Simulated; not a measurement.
## RbMoO3: band structure with PBEsol

RbMoO3:

```
Mo Rb O
1.0
     4.05292    0.00000    0.00000
     0.00000    4.05292    0.00000
     0.00000    0.00000    4.05292
Mo Rb O
1 1 3
Direct
  0.00000 0.00000 0.00000
  0.50000 0.50000 0.50000
  0.00000 0.00000 0.50000
  0.00000 0.50000 0.00000
  0.50000 0.00000 0.00000
```

The cell comes from a database or a generator and needn't be the stable form of this composition.

```json
{
  "Program": "unnamed code",
  "Task": "band structure",
  "Functional": "PBEsol",
  "Potentials or basis": "built-in PAW",
  "Cutoff": "420 eV (not typed: the program's choice for these potentials)",
  "k mesh": "7 × 7 × 7",
  "Occupations": "fermi-dirac, width 0.05 eV",
  "Spin": "no spin polarisation",
  "Path": "[[\"G\", \"X\", \"M\", \"G\", \"R\", \"X\"], [\"M\", \"R\"]]",
  "Points for each segment of the path": "14"
}
```

| Property | Result |
| --- | --- |
| Pressure | -13.2 GPa |
| Band gap on the k mesh | none (metal or under the smearing width) |

Levels at the corners of the path, in eV from the Fermi level:
```tsv
point	band 16	band 17	band 18	band 19	band 20	band 21	band 22	band 23	band 24	band 25
Γ	-2.65	-2.65	-2.15	-2.15	-2.15	-1.14	-1.14	-1.14	1.90	1.90
X	-4.02	-3.55	-3.10	-2.54	-2.54	-1.06	1.35	1.35	1.91	4.68
M	-4.54	-3.53	-2.62	-2.62	-1.69	1.36	1.36	2.14	3.17	7.23
Γ	-2.65	-2.65	-2.15	-2.15	-2.15	-1.14	-1.14	-1.14	1.90	1.90
R	-4.71	-4.71	-1.65	-1.65	-1.65	2.30	2.30	2.30	7.17	7.17
X	-4.02	-3.55	-3.10	-2.54	-2.54	-1.06	1.35	1.35	1.91	4.68
M	-4.54	-3.53	-2.62	-2.62	-1.69	1.36	1.36	2.14	3.17	7.23
R	-4.71	-4.71	-1.65	-1.65	-1.65	2.30	2.30	2.30	7.17	7.17
```

Run time: 5.2 s on 2 threads of Intel(R) Xeon(R) Platinum 8488C (Sapphire Rapids), on a shared host, peak memory 0.44 GiB.

Caveat: the pressure holds a Pulay correction of +0.6 GPa for the finite cutoff; an odd number of electrons without spin polarisation forces a metal; a magnetic or distorted state may lie lower; the PAW data sets come from PBE, with cores solved anew for the run's functional, which leaves a small shift of forces and pressure.
